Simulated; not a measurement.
# LiPb: response to strain

LiPb is deformed so: zz strain of -1 %. What stress and forces result, by LAPW, PAW and all-electron datasets made for the crystal?

Computed with an electronic-structure code (DFT LDA, scalar-relativistic, unless a step's input says otherwise).

### 1 Starting point

It takes space group Pm-3m (No. 221, cubic). Conventional cell: a = 3.522 Å, b = 3.522 Å, c = 3.522 Å, α = 90.00°, β = 90.00°, γ = 90.00°. Li (site symmetry m-3m) has 8 Pb at 3.05 Å as nearest neighbours. Around Pb (site symmetry m-3m) lie 8 Li at 3.05 Å.

As a file:

```cif
data_structure
_symmetry_space_group_name_H-M 'Pm-3m'
_symmetry_Int_Tables_number 221
_cell_length_a 3.5220
_cell_length_b 3.5220
_cell_length_c 3.5220
_cell_angle_alpha 90.000
_cell_angle_beta 90.000
_cell_angle_gamma 90.000
_cell_volume 43.69
loop_
_atom_site_label
_atom_site_type_symbol
_atom_site_symmetry_multiplicity
_atom_site_Wyckoff_symbol
_atom_site_fract_x
_atom_site_fract_y
_atom_site_fract_z
_atom_site_occupancy
Li1 Li 1 b 0.50000 0.50000 0.50000 1
Pb1 Pb 1 a 0.00000 0.00000 0.00000 1
```

The file gives the conventional cell by its symmetry; the runs use the cell typed in the input.

Atoms are numbered in the order of the input: Li1, Pb2.

### 2 After the deformation

Space group Pm-3m before, P4/mmm after.

### 3 Full-potential LAPW

input.yaml

```yaml
crystal:
  lattice:
    - [3.522, 0.0, 0.0]
    - [0.0, 3.522, 0.0]
    - [0.0, 0.0, 3.48678]
  atoms:
    - { symbol: Li, position: [0.5, 0.5, 0.5] }
    - { symbol: Pb, position: [0.0, 0.0, 0.0] }
kpoints:
  mp_grid: { grid: [10, 10, 10] }
  band_path:
    path:
      - [0.0, 0.0, 0.0]
      - [0.0, 0.5, 0.0]
      - [0.5, 0.5, 0.0]
      - [0.0, 0.0, 0.0]
      - [0.0, 0.0, 0.5]
      - [0.0, 0.5, 0.5]
      - [0.5, 0.5, 0.5]
      - [0.0, 0.0, 0.5]
      - [0.0, 0.5, 0.0]
    npoints: 5
scf:
  occupations: { method: fermi_dirac, width: 0.03 }
hamiltonian:
  xc: lda
  pseudopotentials: { kind: all_electron, lapw: { basis_error: 0.0005 } }
output:
  forces: true
  stress: true
  eigenvalues: true
```

Launch:

```sh
$ dft run input.yaml --threads 1 --pin off --max-ram 3072MiB --backend cpu --events-out ev --progress --plain --runs-dir out
```

Standard output, cut to the lines that bear on the results:

```text
LAPW: plane waves up to 6.654 Å⁻¹, error target 5.0e-4 eV per atom; small_component_spin mean_spin; Li in spheres of 1.297 Å, 3 of its electrons in bands, Dirac shells []; Pb in spheres of 1.743 Å, 36 of its electrons in bands, Dirac shells []
[...]
Pseudopotentials: kind: all_electron
Pseudopotential: Li, LAPW, valence charge 3, Koelling and Harmon's equation, gaussian nucleus
Pseudopotential: Pb, LAPW, valence charge 36, Koelling and Harmon's equation, gaussian nucleus
Functional definition: SPW92
[...]
Crystal: 2 atoms, lattice volume = 43.252 Å³
Basis set: ecut = 168.70305567359705 eV, 203 PW (Γ), exchange–correlation at level 2
Bands: 24, of which v1, the nominal top of the filled ones, is band 20 counted from 1 (19 counted from 0)
Symmetry: 16 space group operations
Space group: P4/mmm (ITA 123), of the structure as read, at distance tolerance 3.5e-5 Å
k-points: 126 of 1000
[...]
SCF iter   1: F=—  HF=-567965.124485 eV  |F-HF|=—  |Δ(HF+E_count)|=         —  Δρ=3.26e-3  dr2=3.08e-3  ethr=7.92e-6  ⟨swp⟩=3.9  Hψ=20878  notcnv=0
[...]
SCF iter   8: F=-567965.067404 eV  HF=-567965.067404 eV  |F-HF|=4.31e-9  |Δ(HF+E_count)|=   1.08e-8  Δρ=7.54e-6  dr2=3.68e-8  ethr=2.65e-9  ⟨swp⟩=2.0  Hψ=8766  notcnv=0
[...]
NSCF: frozen V_eff on 41 k-points
SCF converged after 8 iterations
Free energy (F): -567965.067404 eV
[...]
E sigma→0 (E₀):  -567965.066647 eV
Entropy (-TS):   -0.001515 eV (-0.757 meV/atom)
Fermi energy:    11.428626 eV
[...]
--- Forces (eV/Å), atoms counted from 1 ---
  atom   1  Li    -0.00000000     0.00000000     0.00000000
  atom   2  Pb    -0.00000000     0.00000000     0.00000000
[...]
--- Stress (GPa, compression-positive) ---
       -1.689549       0.000000       0.000000
        0.000000      -1.689549       0.000000
        0.000000       0.000000      -1.695472
  P = ⅓ Tr σ = -1.6915 GPa (-16.915 kbar)
--- Band table (eV; the first three rows and the last of 126) ---
  k-point 0: bands = ["-127.9989", "-117.1375", "-117.1358", "-117.1358", "-117.1357", "-117.1345", "-117.1343", "-117.1343", "-69.6886", "-69.6879", "-69.6879", "-34.2404", "-5.3734", "-5.3602", "-5.1011", "-5.0977", "-5.0977", "0.8083", "13.6491", "13.6491", "13.8770", "17.1200", [...]
[...]
```

It took 23 s on 1 thread of Arm Neoverse V2, shared host; peak memory 0.42 GiB.

Read from it: pressure -1.69 GPa; no gap.

### 4 PAW on the default files

input.yaml

```yaml
crystal:
  lattice:
    - [3.522, 0.0, 0.0]
    - [0.0, 3.522, 0.0]
    - [0.0, 0.0, 3.48678]
  atoms:
    - { symbol: Li, position: [0.5, 0.5, 0.5] }
    - { symbol: Pb, position: [0.0, 0.0, 0.0] }
kpoints:
  mp_grid: { grid: [10, 10, 10] }
scf:
  occupations: { method: fermi_dirac, width: 0.03 }
hamiltonian:
  xc: lda
  pseudopotentials: { kind: paw }
output:
  forces: true
  stress: true
  eigenvalues: true
  efg: { contact_densities: true }
```

Launch:

```sh
$ dft run input.yaml --threads 1 --pin off --max-ram 3072MiB --backend cpu --events-out ev --progress --plain --runs-dir out
```

Standard output, cut to the lines that bear on the results:

```text
Pb: output.efg is read without spin–orbit coupling, which moves field gradients at and beside such atoms by some per cent and up to a factor of two; PAW files take it under magnetization.noncollinear and magnetization.spin_orbit
[...]
Pseudopotentials: kind: paw
Pseudopotential: Li, paw, valence charge 3, recommended cutoff 420 eV (normal)
Pseudopotential: Pb, paw, valence charge 14, recommended cutoff 420 eV (normal)
[... 1 set-up line as earlier in the session ...]
[...]
Crystal: 2 atoms, lattice volume = 43.252 Å³
Basis set: ecut = 420 eV, 847 PW (Γ)
Bands: 13, of which v1, the nominal top of the filled ones, is band 9 counted from 1 (8 counted from 0)
[... 2 set-up lines as earlier in the session ...]
k-points: 126 of 1000
[...]
--- Forces (eV/Å), atoms counted from 1 ---
  atom   1  Li     0.00000000    -0.00000000    -0.00000000
  atom   2  Pb     0.00000000     0.00000000     0.00000000
[...]
--- Stress (GPa, compression-positive) ---
       -1.699283       0.000000       0.000000
        0.000000      -1.699283       0.000000
        0.000000       0.000000      -1.706431
  P = ⅓ Tr σ = -1.7017 GPa (-17.017 kbar)
--- PAW observables at the nuclei: V_zz in 10²¹ V/m², potentials from the cell's mean, atoms counted from 1 ---
  atom   1  Li V_zz =    -0.002831   η = 0.0000   by run symmetry: allowed
            electrostatic potential = -170.475391 V   contact ρ = 91.347141 e/Å³
  atom   2  Pb V_zz =    +0.449967   η = 0.0000   by run symmetry: allowed
            electrostatic potential = -17478.258568 V   contact ρ = 16468939.616109 e/Å³
--- Band table (eV; the first three rows and the last of 126) ---
  k-point 0: bands = ["-37.4561", "-8.6205", "-8.6072", "-8.3485", "-8.3452", "-8.3452", "-2.4378", "10.4029", "10.4029", "10.6308", "13.8674", "14.7711", "14.9222"]
[...]
```

Wall time 5 s (1 thread of Arm Neoverse V2, shared host); peak memory 0.39 GiB.

This run gives: pressure -1.70 GPa; no gap; Vzz Li1 0 (by symmetry or below 0.004), Pb2 0.45 (η = 0.00) (10²¹ V/m²).

### 5 All-electron PAW on datasets made for the crystal

input.yaml, as its differences from that of step 4:

```diff
@@ -14,3 +14,3 @@
   xc: lda
-  pseudopotentials: { kind: paw }
+  pseudopotentials: { kind: all_electron, datasets: crystal }
 output:
```

Launch:

```sh
$ dft run input.yaml --threads 1 --pin off --max-ram 3072MiB --backend cpu --events-out ev --progress --plain --runs-dir out
```

Standard output, cut to the lines that bear on the results:

```text
[...]
band count auto-derived: 14 (N_el = 15.0; filled up to band 8; 12 by the electrons, moments and atoms)
Pb: output.efg is read without spin–orbit coupling, which moves field gradients at and beside such atoms by some per cent and up to a factor of two; PAW files take it under magnetization.noncollinear and magnetization.spin_orbit
[...]
[... 1 set-up line as earlier in the session ...]
Pseudopotential: Li, paw, valence charge 1, recommended cutoff 260 eV (normal), Koelling and Harmon's equation, gaussian nucleus
Pseudopotential: Pb, paw, valence charge 14, recommended cutoff 260 eV (normal), Koelling and Harmon's equation, gaussian nucleus
[... 1 set-up line as earlier in the session ...]
[...]
Crystal: 2 atoms, lattice volume = 43.252 Å³
Basis set: ecut = 260 eV, 437 PW (Γ)
Bands: 14, of which v1, the nominal top of the filled ones, is band 8 counted from 1 (7 counted from 0)
[... 1 set-up line as earlier in the session ...]
[...]
--- Forces (eV/Å), atoms counted from 1 ---
  atom   1  Li    -0.00000000    -0.00000000    -0.00000000
  atom   2  Pb     0.00000000     0.00000000     0.00000000
[...]
--- Stress (GPa, compression-positive) ---
       -1.689500       0.000000       0.000000
        0.000000      -1.689500       0.000000
        0.000000       0.000000      -1.695389
  P = ⅓ Tr σ = -1.6915 GPa (-16.915 kbar)
--- PAW observables at the nuclei: V_zz in 10²¹ V/m², potentials from the cell's mean, atoms counted from 1 ---
  atom   1  Li V_zz =    -0.002192   η = 0.0000   by run symmetry: allowed
            electrostatic potential = -170.126769 V   contact ρ = 91.353563 e/Å³
  atom   2  Pb V_zz =    +0.449406   η = 0.0000   by run symmetry: allowed
            electrostatic potential = -17471.526307 V   contact ρ = 16457158.306709 e/Å³
--- Band table (eV; the first three rows and the last of 126) ---
  k-point 0: bands = ["-5.3735", "-5.3603", "-5.1011", "-5.0977", "-5.0977", "0.8083", "13.6491", "13.6491", "13.8771", "17.1201", "18.0172", "18.1684"]
[...]
```

Run time: 11 s. Hardware: 1 thread of Arm Neoverse V2, shared host; peak memory 0.45 GiB.

In short: pressure -1.69 GPa; no gap; Vzz Li1 0 (by symmetry or below 0.004), Pb2 0.45 (η = 0.00) (10²¹ V/m²).

### 6 Stress and forces compared

Stress (GPa, compression positive):

```
          method     xx     yy     zz    yz    xz    xy
            LAPW  -1.69  -1.69  -1.70  0.00  0.00  0.00
             PAW  -1.70  -1.70  -1.71  0.00  0.00  0.00
crystal datasets  -1.69  -1.69  -1.70  0.00  0.00  0.00
```

| method | pressure (GPa) | Vzz Pb2 (10²¹ V/m²) | SCF cycles, all passes |
| --- | --- | --- | --- |
| LAPW | -1.69 | – | 8 |
| PAW | -1.70 | 0.45 | 6 |
| crystal datasets | -1.69 | 0.45 | 8 |

### 7 Summary of results

```
                                 quantity                                              value
                                 pressure  LAPW -1.69, PAW -1.70, crystal datasets -1.69 GPa
largest shear or deviatoric stress (LAPW)                                           0.00 GPa
```

In words: The largest part of the stress beyond the pressure is 0.00 GPa in size, in the zz component; the atoms are carried along and not relaxed. No run of the undeformed cell stands beside it, so the pressure holds what the given cell had before the change. PAW: stress within 0.01 GPa of LAPW. Crystal datasets: stress within 0.01 GPa of LAPW. Spin-orbit coupling is left out, though the cell holds Pb; in elements this heavy it can shift bands and gaps by tenths of an eV.
